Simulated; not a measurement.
# CH5AlO2: single points with varied inputs

Aim: run CH5AlO2 under a spread of inputs, and see what each costs and gives.

Computed with an electronic-structure code, Gaussian basis. Level: the settings change from run to run.

### 1 The geometry

An earlier PBE0-D4 in a triple-zeta def2 set relaxation fixed the geometry.

9 atoms, charge 0, spin multiplicity 1.

Atoms are counted from 1 here; the program's logs count them from 0.

Bond lengths: O1–C2 1.522 Å, O1–Al3 1.972 Å, O1–H5 0.961 Å, C2–Al3 1.932 Å, C2–H6 1.087 Å, C2–H7 1.089 Å, Al3–O4 1.702 Å, Al3–H8 1.585 Å, O4–H9 0.955 Å. Angles: C2–O1–Al3 65.7°, C2–O1–H5 111.4°, Al3–O1–H5 123.0°, O1–C2–Al3 68.4°, O1–C2–H6 106.8°, O1–C2–H7 109.6°, Al3–C2–H6 125.6°, Al3–C2–H7 121.9°, H6–C2–H7 110.8°, O1–Al3–C2 45.9°, O1–Al3–O4 113.3°, O1–Al3–H8 108.7°, C2–Al3–O4 118.9°, C2–Al3–H8 119.5°, O4–Al3–H8 121.5°, Al3–O4–H9 122.3°.

### 2 B2GP-PLYP/aug-cc-pVDZ

This run has atoms shaken by 0.08 Å.

Contents of in.yaml:

```yaml
crystal:
  periodic: [false, false, false]
  atoms:
    - {symbol: O, position_ang: [-0.692800, 0.576947, -0.988088]}
    - {symbol: C, position_ang: [0.811408, 0.468600, -0.702954]}
    - {symbol: Al, position_ang: [-0.032308, -0.609046, 0.587025]}
    - {symbol: O, position_ang: [-0.413097, 0.194745, 1.915567]}
    - {symbol: H, position_ang: [-0.923485, 0.058771, -1.748286]}
    - {symbol: H, position_ang: [1.268316, 1.373348, -0.691087]}
    - {symbol: H, position_ang: [1.331340, -0.051776, -1.547542]}
    - {symbol: H, position_ang: [-0.367733, -2.042629, 0.265550]}
    - {symbol: H, position_ang: [-0.927128, 0.011811, 2.772908]}
basis:
  gaussian: {orbitals: aug-cc-pVDZ}
hamiltonian: {xc: {name: B2GP-PLYP}}
```

Launch:

```sh
$ dft run in.yaml --threads 2 --pin off --events-out ev --progress --plain --max-ram 4352MiB
```

What it wrote:

```text
Functional definition: B2GP-PLYP
  name "B2GP-PLYP"
  cite "Karton, Tarnopolsky, Lamère, Schatz & Martin, J. Phys. Chem. A 112, 12868 (2008) doi:10.1021/jp801805p"
  cite "Becke, Phys. Rev. A 38, 3098 (1988) doi:10.1103/PhysRevA.38.3098"
  cite "Lee, Yang & Parr, Phys. Rev. B 37, 785 (1988) doi:10.1103/PhysRevB.37.785"
  parameter a = 0.65
  parameter c = 0.36
  exchange = (1 - a)*b88_x + a*exact_x
  correlation = (1 - c)*lyp_c + c*(mp2_os + mp2_ss)
1366 factors; integrals over basis functions are off by at most 8.3e-4 eV
mean field evaluation 1: about -11786.1313 eV, gradient 6.1e1 eV
mean field evaluation 2: about -11786.2187 eV, gradient 6.1e1 eV
mean field evaluation 4: about -11793.2408 eV, gradient 5.3e0 eV
mean field evaluation 8: about -11793.3102 eV, gradient 2.9e-1 eV
mean field evaluation 16: about -11793.3104 eV, gradient 7.6e-5 eV
mean field -11793.31044204 eV, -433.3961649519 hartree, gradient 1.8e-6 eV, S^2 0.000000; 0 other end points of the search recorded, 0 dependent functions left out
8 core orbitals not correlated: weight in the atoms' cores, before any rotation towards them, 1.000 or more for the frozen orbitals, at most 0.000 for the correlated occupied ones
reference -11793.31059051 eV, -433.3961704080 hartree; 12, 12 occupied and 121, 121 virtual orbitals, 1366 factors
second order -19.67620073 eV of doubles, -0.00000000 eV of singles
Total energy: -11800.39402277 eV, -433.6564817423 hartree
```

It took 4.6 s on 2 threads of Arm Neoverse V2, shared host; peak memory 0.33 GiB.

### 3 PBEsol/aug-cc-pVDZ

This run has atoms shaken by 0.03 Å.

Contents of in.yaml:

```yaml
crystal:
  periodic: [false, false, false]
  atoms:
    - {symbol: O, position_ang: [-0.626232, 0.546577, -0.903597]}
    - {symbol: C, position_ang: [0.815566, 0.425772, -0.861476]}
    - {symbol: Al, position_ang: [-0.051215, -0.549933, 0.562129]}
    - {symbol: O, position_ang: [-0.358052, 0.209320, 2.075955]}
    - {symbol: H, position_ang: [-0.924825, 0.125753, -1.763312]}
    - {symbol: H, position_ang: [1.287113, 1.439463, -0.676290]}
    - {symbol: H, position_ang: [1.306874, -0.066228, -1.658781]}
    - {symbol: H, position_ang: [-0.484526, -2.060470, 0.363739]}
    - {symbol: H, position_ang: [-0.903032, -0.178148, 2.760356]}
basis:
  gaussian: {orbitals: aug-cc-pVDZ}
hamiltonian: {xc: {name: PBEsol}}
output: {forces: true}
```

Launched as before.

What it wrote, cut to the lines that bear on the results:

```text
Functional definition: PBEsol
  name "PBEsol"
  cite "Perdew et al., Phys. Rev. Lett. 100, 136406 (2008) doi:10.1103/PhysRevLett.100.136406"
  cite "Perdew, Burke & Ernzerhof, Phys. Rev. Lett. 77, 3865 (1996) doi:10.1103/PhysRevLett.77.3865"
  parent pbesol
[...]
1222 factors; their error is unknown
[...]
mean field -11769.35790971 eV, -432.5159256244 hartree, gradient 7.6e-6 eV, S^2 0.000000; 0 other end points of the search recorded, 0 dependent functions left out
[...]
reference -11769.35798140 eV, -432.5159282591 hartree; 20, 20 occupied and 121, 121 virtual orbitals, 1222 factors
Total energy: -11769.35798140 eV, -432.5159282591 hartree
Atom 0 at    -0.626232     0.546577    -0.903597 Å, force    -1.888706    -0.120672    -2.518750 eV/Å
Atom 1 at     0.815566     0.425772    -0.861476 Å, force     1.953452     1.671843     2.394516 eV/Å
Atom 2 at    -0.051215    -0.549933     0.562129 Å, force     0.364485    -0.838463     0.655368 eV/Å
Atom 3 at    -0.358052     0.209320     2.075955 Å, force     0.332510     0.697862     0.052429 eV/Å
Atom 4 at    -0.924825     0.125753    -1.763312 Å, force    -0.127456     0.588231     0.988696 eV/Å
Atom 5 at     1.287113     1.439463    -0.676290 Å, force    -0.483726    -0.641993    -0.231247 eV/Å
Atom 6 at     1.306874    -0.066228    -1.658781 Å, force     0.314243    -0.800668    -1.582908 eV/Å
Atom 7 at    -0.484526    -2.060470     0.363739 Å, force    -0.104487    -0.245517    -0.147658 eV/Å
Atom 8 at    -0.903032    -0.178148     2.760356 Å, force    -0.360314    -0.310622     0.389553 eV/Å
Dipole moment:    -0.119682    -0.089656    -0.509420 e Å
```

It took 2.5 s on 2 threads of Arm Neoverse V2, shared host.

Largest force 3.514 eV/Å, dipole 2.55 D.

### 4 wPBEh/STO-3G

Options: charge +1, multiplicity 2, atoms shaken by 0.15 Å, the search for lower states set to light.

Contents of in.yaml:

```yaml
crystal:
  periodic: [false, false, false]
  atoms:
    - {symbol: O, position_ang: [-0.665488, 0.627751, -1.048237]}
    - {symbol: C, position_ang: [1.098608, 0.337032, -0.787925]}
    - {symbol: Al, position_ang: [0.086355, -0.456276, 0.611531]}
    - {symbol: O, position_ang: [-0.259809, 0.400179, 2.139130]}
    - {symbol: H, position_ang: [-0.756653, 0.155132, -1.818031]}
    - {symbol: H, position_ang: [1.472208, 1.426997, -0.796054]}
    - {symbol: H, position_ang: [1.309503, -0.045468, -1.768711]}
    - {symbol: H, position_ang: [-0.537407, -2.113091, 0.177406]}
    - {symbol: H, position_ang: [-0.928562, -0.035097, 2.835314]}
basis:
  gaussian: {orbitals: STO-3G}
total_charge: 1
magnetization: {spin_polarized: true, initial_magnetization: 1}
hamiltonian: {xc: {name: wPBEh}}
scf: {lower_state_search: light}
output: {forces: true}
```

The command is unchanged.

What it wrote, cut to the lines that bear on the results:

```text
Functional definition: wPBEh
  name "wPBEh"
  cite "Heyd, Scuseria & Ernzerhof, J. Chem. Phys. 118, 8207 (2003) doi:10.1063/1.1564060"
  cite "Krukau, Vydrov, Izmaylov & Scuseria, J. Chem. Phys. 125, 224106 (2006) doi:10.1063/1.2404663"
  cite "Heyd & Scuseria, J. Chem. Phys. 120, 7274 (2004) doi:10.1063/1.1668634"
  cite "Ernzerhof & Perdew, J. Chem. Phys. 109, 3313 (1998) doi:10.1063/1.476928"
  cite "Perdew, Burke & Ernzerhof, Phys. Rev. Lett. 77, 3865 (1996) doi:10.1103/PhysRevLett.77.3865"
  parent pbe
[...]
376 factors; integrals over basis functions are off by at most 5.8e-5 eV
69 factors; integrals over basis functions are off by at most 1.9e-7 eV
[...]
mean field -11644.10607038 eV, -427.9130054278 hartree, gradient 1.1e-5 eV, S^2 0.765138; 3 other end points of the search recorded, 0 dependent functions left out
[...]
reference -11644.10609440 eV, -427.9130063106 hartree; 20, 19 occupied and 9, 10 virtual orbitals, 376 factors
Total energy: -11644.10609440 eV, -427.9130063106 hartree
Atom 0 at    -0.665488     0.627751    -1.048237 Å, force     5.104249     3.245368     9.308534 eV/Å
Atom 1 at     1.098608     0.337032    -0.787925 Å, force    -3.691439     4.171550     0.026419 eV/Å
Atom 2 at     0.086355    -0.456276     0.611531 Å, force    -2.301754    -3.575817    -2.809322 eV/Å
Atom 3 at    -0.259809     0.400179     2.139130 Å, force    -0.534410    -0.428076     0.862848 eV/Å
Atom 4 at    -0.756653     0.155132    -1.818031 Å, force    -1.205689    -4.693812    -7.086827 eV/Å
Atom 5 at     1.472208     1.426997    -0.796054 Å, force    -0.319247    -1.514053     0.475783 eV/Å
Atom 6 at     1.309503    -0.045468    -1.768711 Å, force     0.827656    -1.292534    -0.883043 eV/Å
Atom 7 at    -0.537407    -2.113091     0.177406 Å, force     1.231418     3.637158     1.414837 eV/Å
Atom 8 at    -0.928562    -0.035097     2.835314 Å, force     0.889216     0.450215    -1.309229 eV/Å
Dipole moment:    -0.142473    -0.275982     0.231704 e Å
```

It took 1.9 s on 2 threads of Arm Neoverse V2, shared host.

Largest force 11.101 eV/Å, ⟨S²⟩ 0.765.

### 5 LC-wPBE/ANO-RCC-VTZP

Options: atoms shaken by 0.03 Å.

Contents of in.yaml:

```yaml
crystal:
  periodic: [false, false, false]
  atoms:
    - {symbol: O, position_ang: [-0.608530, 0.515102, -0.922871]}
    - {symbol: C, position_ang: [0.877378, 0.433709, -0.777678]}
    - {symbol: Al, position_ang: [-0.046440, -0.572834, 0.567200]}
    - {symbol: O, position_ang: [-0.340178, 0.253623, 2.100562]}
    - {symbol: H, position_ang: [-0.907844, 0.142751, -1.780007]}
    - {symbol: H, position_ang: [1.252599, 1.446908, -0.700242]}
    - {symbol: H, position_ang: [1.300831, -0.108822, -1.634228]}
    - {symbol: H, position_ang: [-0.514255, -2.021685, 0.375209]}
    - {symbol: H, position_ang: [-0.881744, -0.123160, 2.792582]}
basis:
  gaussian: {orbitals: ANO-RCC-VTZP}
hamiltonian: {xc: {name: LC-wPBE}}
output: {forces: true}
```

The command is unchanged.

What it wrote, cut to the lines that bear on the results:

```text
Functional definition: LC-wPBE
  name "LC-wPBE"
  cite "Vydrov & Scuseria, J. Chem. Phys. 125, 234109 (2006) doi:10.1063/1.2409292"
  cite "Heyd & Scuseria, J. Chem. Phys. 120, 7274 (2004) doi:10.1063/1.1668634"
  cite "Ernzerhof & Perdew, J. Chem. Phys. 109, 3313 (1998) doi:10.1063/1.476928"
  cite "Perdew, Burke & Ernzerhof, Phys. Rev. Lett. 77, 3865 (1996) doi:10.1103/PhysRevLett.77.3865"
  parent pbe
[...]
1297 factors; their error is unknown
472 factors; integrals over basis functions are off by at most 3.9e-5 eV
[...]
mean field -11823.38257308 eV, -434.5012953842 hartree, gradient 5.9e-5 eV, S^2 0.000000; 0 other end points of the search recorded, 0 dependent functions left out
[...]
reference -11823.38257309 eV, -434.5012953846 hartree; 20, 20 occupied and 174, 174 virtual orbitals, 1297 factors
Total energy: -11823.38257309 eV, -434.5012953846 hartree
Relativity: scalar
Atom 0 at    -0.608530     0.515102    -0.922871 Å, force    -0.795004    -0.382873    -1.319929 eV/Å
Atom 1 at     0.877378     0.433709    -0.777678 Å, force     0.515873    -0.403035    -0.307989 eV/Å
Atom 2 at    -0.046440    -0.572834     0.567200 Å, force    -0.141005     1.211785     1.658856 eV/Å
Atom 3 at    -0.340178     0.253623     2.100562 Å, force     0.179807    -0.633851    -0.957848 eV/Å
Atom 4 at    -0.907844     0.142751    -1.780007 Å, force     0.267889     0.496454     0.959724 eV/Å
Atom 5 at     1.252599     1.446908    -0.700242 Å, force     0.093721    -0.038929     0.001709 eV/Å
Atom 6 at     1.300831    -0.108822    -1.634228 Å, force    -0.099530     0.346737     0.232438 eV/Å
Atom 7 at    -0.514255    -2.021685     0.375209 Å, force    -0.085892    -0.612392    -0.144518 eV/Å
Atom 8 at    -0.881744    -0.123160     2.792582 Å, force     0.064142     0.016104    -0.122444 eV/Å
Dipole moment:    -0.070549    -0.185382    -0.558248 e Å
```

Wall time 11 s (2 threads of Arm Neoverse V2, shared host); peak memory 0.47 GiB.

Largest force 2.059 eV/Å, dipole 2.85 D.

(Part 1 of 2 ends here.)
